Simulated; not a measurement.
# Ta3SbOs: one candidate of a structure search, part 2 of 2

The task: take a trial cell of Ta3SbOs to zero force and stress.

DFT PBE, scalar-relativistic, plane waves, PAW.

### 4 Spin check on a coarse mesh

input.yaml reads:

```yaml
crystal:
  lattice:
    - [4.8887375057, 0.0, 0.0]
    - [0.0, 4.8887375057, 0.0]
    - [0.0, 0.0, 4.8887375057]
  atoms:
    - { symbol: Ta, position: [0.5, 0.0, 0.0] }
    - { symbol: Ta, position: [0.0, 0.5, 0.0] }
    - { symbol: Ta, position: [0.0, 0.0, 0.5] }
    - { symbol: Sb, position: [0.5, 0.5, 0.5] }
    - { symbol: Os, position: [0.0, 0.0, 0.0], spin: 1.0 }
basis:
  ecutwfc: 420
kpoints:
  mp_grid: { grid: [4, 4, 4] }
hamiltonian:
  xc: pbe
scf:
  occupations: { method: gaussian, width: 0.1 }
  lower_state_search: "off"
output:
  forces: true
  stress: true
  eigenvalues: true
  populations: true
magnetization:
  spin_polarized: true
```

Started as:

```bash
$ dft run input.yaml --threads 1 --pin off --max-ram 2048MiB --backend cpu --events-out ev --progress --plain --runs-dir out
```

The log of the run, shortened:

```text
[...]
SCF converged after 16 iterations
Magnetization: 0.0000 μB (35.0000 up, 35.0000 down)
Absolute magnetization: 0.0000 μB (∫|ρ↑−ρ↓|, with the PAW one-centre terms)
Spin contamination: 0.0000 ħ² per cell (⟨S²⟩ above its minimum at these occupations)
Per-site moments (μB) at R_I (Å): [(3.988912942484905e-6, 1.008302110550625), (3.988912942489011e-6, 1.008302110550625), (3.988912942477503e-6, 1.008302110550625), (2.991762942031271e-6, 1.4259545197101098), (1.7568628489891735e-6, 1.008302110550625)]
Free energy (F): -47660.673261 eV
[...]
E sigma→0 (E₀):  -47660.650706 eV
Entropy (-TS):   -0.045111 eV (-9.022 meV/atom)
Fermi energy:    14.393933 eV
[...]
--- Forces (eV/Å), atoms counted from 1 ---
  atom   1  Ta    -0.00000000    -0.00000000     0.00000000
  atom   2  Ta     0.00000000     0.00000000     0.00000000
  atom   3  Ta     0.00000000    -0.00000000     0.00000000
  atom   4  Sb     0.00000000    -0.00000000    -0.00000000
  atom   5  Os    -0.00000000     0.00000000     0.00000000
[...]
--- Stress (GPa, compression-positive) ---
       -0.014938      -0.000000       0.000000
        0.000000      -0.014938       0.000000
        0.000000       0.000000      -0.014938
  P = ⅓ Tr σ = -0.0149 GPa (-0.149 kbar)
--- Band table (eV; the first three rows and the last of 20) ---
[...]
--- Löwdin populations: 5 sites ---
  site symbol       q [e]    m [muB]
     0     Ta     12.7725     0.0000
     1     Ta     12.7725     0.0000
     2     Ta     12.7725     0.0000
     3     Sb     15.1800     0.0000
     4     Os     15.9943     0.0000
  spilling = 0.007261 (of n_electrons = 70.000000)
```

Wall time 13 s (1 thread of Arm Neoverse V1, shared host); peak memory 0.43 GiB.

By site:

| atom | Löwdin electrons |
| --- | --- |
| Ta1 | 12.77 |
| Ta2 | 12.77 |
| Ta3 | 12.77 |
| Sb4 | 15.18 |
| Os5 | 15.99 |

The Löwdin counts miss 0.51 of the 70 electrons, which the atomic orbitals do not span, so they are no charges.

The same cell is solved with trial moments on Os. The largest site moment that stays is 0.00 μB and the cell's total 0.00 μB. The workflow keeps spin only above 0.25 μB on a site, so the next run goes without spin.

### 5 Final relaxation

The end of the coarse run is made exact in the group found at a tolerance of 0.06 Å and reduced to its primitive cell.

input.yaml reads:

```yaml
crystal:
  lattice:
    - [4.8887375057, 0.0, 0.0]
    - [0.0, 4.8887375057, 0.0]
    - [0.0, 0.0, 4.8887375057]
  atoms:
    - { symbol: Ta, position: [0.5, 0.0, 0.0] }
    - { symbol: Ta, position: [0.0, 0.5, 0.0] }
    - { symbol: Ta, position: [0.0, 0.0, 0.5] }
    - { symbol: Sb, position: [0.5, 0.5, 0.5] }
    - { symbol: Os, position: [0.0, 0.0, 0.0] }
basis:
  ecutwfc: 420
kpoints:
  mp_grid: { grid: [8, 8, 8] }
hamiltonian:
  xc: pbe
scf:
  occupations: { method: gaussian, width: 0.1 }
output:
  forces: true
  stress: true
  eigenvalues: true
relax:
  adjacent_minimum: "off"
  f_tol: 0.01
  max_steps: 80
  cell: { stress_tol: 0.05 }
```

Started as:

```bash
$ dft run input.yaml --threads 1 --pin off --max-ram 2048MiB --backend cpu --events-out ev --progress --plain --runs-dir out
```

The log of the run, shortened:

```text
Warning: RAYON_NUM_THREADS=1 ignored (pool sized by the plan → 1); use --threads N
[...]
[... 5 set-up lines as earlier in the session ...]
[...]
Crystal: 5 atoms, lattice volume = 116.840 Å³
Basis set: ecut = 420 eV, 2301 PW (Γ), exchange–correlation on 72×72×72 points (8 copies of the dense FFT grid, shifted against one another)
Bands: 42, of which v1, the nominal top of the filled ones, is band 35 counted from 1 (34 counted from 0)
[... 1 set-up line as earlier in the session ...]
Space group: Pm-3m (ITA 221), of the structure as read, at distance tolerance 4.9e-5 Å
k-points: 35 of 512
[...]
       -0.000000      -0.005942      -0.000000
       -0.000000      -0.000000      -0.005942
  P = ⅓ Tr σ = -0.0059 GPa (-0.059 kbar)
--- Band table (eV; the first three rows and the last of 35) ---
[...]
--- Relaxed structure (3 steps of the walk, 3 accepted, 1 SCFs on fresh bases) ---
  F+E_penalty+E_count = -47660.82708316 eV   max|allowed force component| = 1.323e-29 eV/Å   (the final SCF, on the basis selected at the relaxed cell)
  cell:  # Å, volume = 116.1975 Å³
    - [4.879765518868251, -3.2098832406453934e-35, 1.6049416203226966e-34]
    - [-3.2098832406453934e-35, 4.879765518868251, -3.209883240645393e-35]
    - [9.629649721936178e-35, -3.209883240645393e-35, 4.879765518868251]
  atoms:
    - { symbol: Ta, position: [0.5, -3.282936787720505e-37, -1.6414683938147253e-37] }
    - { symbol: Ta, position: [-2.4622025913729864e-37, 0.5, 4.1036709845368133e-38] }
    - { symbol: Ta, position: [-4.514038083641386e-37, -2.0518354924326147e-38, 0.5] }
    - { symbol: Sb, position: [0.5, 0.5, 0.5] }
    - { symbol: Os, position: [1.6414683928055144e-37, -2.0518354916115197e-38, 4.1036709854325435e-38] }
```

It took 41 s on 1 thread of Arm Neoverse V1, shared host; peak memory 0.47 GiB.

The steps of the relaxation:

```csv
step,energy from step 1 (eV/cell),largest force component (eV/Å),pressure (GPa),volume (Å³)
1,0.0000,0.0000,-0.71,116.84
2,-0.0006,0.0000,0.68,115.59
3,-0.0016,0.0000,-0.01,116.20
4,-0.0014,0.0000,-0.01,116.20
```

Step 1 is the start. Step 4 repeats the geometry before it on a plane-wave basis chosen anew for that cell, so its energy need not be comparable with the rows above.

|  | before | after | change |
| --- | --- | --- | --- |
| a (Å) | 4.889 | 4.880 | -0.2 % |
| b (Å) | 4.889 | 4.880 | -0.2 % |
| c (Å) | 4.889 | 4.880 | -0.2 % |
| volume (Å³/atom) | 23.37 | 23.24 | -0.5 % |
| shortest distance (Å) | 2.444 | 2.440 | -0.2 % |
| space group (0.01 Å) | Pm-3m | Pm-3m | same |

Forces and stress were held to the start's 48 operations: a distortion of lower symmetry was not tested.

### 6 Changed: mp_grid.shift [0.5, 0.5, 0.5], xc rpbe, pseudopotentials.kind nc, pseudopotentials.accuracy standard

input.yaml reads:

```yaml
crystal:
  lattice:
    - [4.8797655189, 0.0, 0.0]
    - [0.0, 4.8797655189, 0.0]
    - [0.0, 0.0, 4.8797655189]
  atoms:
    - { symbol: Ta, position: [0.5, 0.0, 0.0] }
    - { symbol: Ta, position: [0.0, 0.5, 0.0] }
    - { symbol: Ta, position: [0.0, 0.0, 0.5] }
    - { symbol: Sb, position: [0.5, 0.5, 0.5] }
    - { symbol: Os, position: [0.0, 0.0, 0.0] }
basis:
  ecutwfc: 420
kpoints:
  mp_grid: { grid: [8, 8, 8], shift: [0.5, 0.5, 0.5] }
hamiltonian:
  xc: rpbe
  pseudopotentials: { kind: nc, accuracy: standard }
scf:
  occupations: { method: gaussian, width: 0.1 }
output:
  forces: true
  eigenvalues: true
  stress: true
```

Started as:

```bash
$ dft run input.yaml --threads 1 --pin off --max-ram 2048MiB --backend cpu --events-out ev --progress --plain --runs-dir out
```

The log of the run, shortened:

```text
Warning: basis.ecutwfc = 420 eV is below the records' recommended 1088.45545 eV, and the density's cutoff is lower with it unless basis.ecutrho_ratio is high enough to keep the records' density cutoff: compare with a run at a higher cutoff
Warning: RAYON_NUM_THREADS=1 ignored (pool sized by the plan → 1); use --threads N
[...]
Pseudopotentials: kind: nc
Pseudopotential: Ta, nc, valence charge 13, recommended cutoff 789.130201 eV (normal), Ta.nc.paw (PseudoDojo's, or run here from an input of PseudoDojo's; its table is named by hamiltonian.pseudopotentials.accuracy)
Pseudopotential: Sb, nc, valence charge 15, recommended cutoff 1088.45545 eV (normal), Sb.nc.paw (PseudoDojo's, or run here from an input of PseudoDojo's; its table is named by hamiltonian.pseudopotentials.accuracy)
Pseudopotential: Os, nc, valence charge 16, recommended cutoff 1006.821291 eV (normal), Os.nc.paw (PseudoDojo's, or run here from an input of PseudoDojo's; its table is named by hamiltonian.pseudopotentials.accuracy)
Functional definition: RPBE
[...]
[... 1 set-up line as earlier in the session ...]
k-points: 20 of 512
[...]
SCF iter   1: F=—  HF=-10471.870533 eV  |F-HF|=—  |Δ(HF+E_count)|=         —  Δρ=2.21e-1  dr2=2.51e1  ethr=3.10e-3  ⟨swp⟩=4.5  Hψ=2998  notcnv=0
[...]
SCF iter   9: F=-10460.646242 eV  HF=-10460.646242 eV  |F-HF|=5.04e-9  |Δ(HF+E_count)|=   2.40e-8  Δρ=3.62e-6  dr2=2.29e-8  ethr=1.43e-10  ⟨swp⟩=11.7  Hψ=4464  notcnv=0
[...]
SCF converged after 9 iterations
Free energy (F): -10460.646242 eV
[...]
E sigma→0 (E₀):  -10460.631204 eV
Entropy (-TS):   -0.030076 eV (-6.015 meV/atom)
Fermi energy:    14.666973 eV
[...]
--- Forces (eV/Å), atoms counted from 1 ---
  atom   1  Ta    -0.00000000    -0.00000000    -0.00000000
  atom   2  Ta     0.00000000    -0.00000000     0.00000000
  atom   3  Ta     0.00000000    -0.00000000    -0.00000000
  atom   4  Sb     0.00000000     0.00000000     0.00000000
  atom   5  Os    -0.00000000     0.00000000     0.00000000
[...]
--- Stress (GPa, compression-positive) ---
        2.502684       0.000000       0.000000
        0.000000       2.502684       0.000000
        0.000000       0.000000       2.502684
  P = ⅓ Tr σ = 2.5027 GPa (25.027 kbar)
--- Band table (eV; the first three rows and the last of 20) ---
[...]
```

Run time: 7.1 s. Hardware: 1 thread of Arm Neoverse V1, shared host; peak memory 0.33 GiB.

| run | ending | energy change | pressure (GPa) | gap (eV) | force (eV/Å) | cycles | time |
| --- | --- | --- | --- | --- | --- | --- | --- |
| step 5 | converged | - | 0.0 | 0.00 | 0.00 | - | 41 s |
| variant | converged | not comparable | 2.5 | 0.00 | 0.00 | 9 | 7.1 s |

After a change of functional and potentials the difference of the totals has no physical meaning; the pressure goes from 0.0 to 2.5 GPa. The k-point mesh changed too. The cutoff is far under what these potentials recommend, so these values carry a basis error that can be large.

### 7 Results

What follows sums up all 2 parts. Changes of volume or cell count from the first structure of part 1.

| quantity | value |
| --- | --- |
| symmetry at the end (tolerance 0.05 Å) | space group Pm-3m (No. 221) |
| conventional cell | a = 4.880 Å, b = 4.880 Å, c = 4.880 Å, α = 90.00°, β = 90.00°, γ = 90.00° |
| volume | 23.24 Å³/atom |
| energy over the elements | +1.00 eV/atom |
| gap on the mesh | none (metal) |

In words: The space group Pm-3m (No. 221) is kept, and the volume per atom grows by 48.9 % from the first guess. With a positive formation energy it can't be a ground state. No finished test with a distortion of lower symmetry is shown, so the end may be a saddle point. The runs treat Os, Sb, Ta without spin-orbit coupling. Other magnetic orders were not searched.
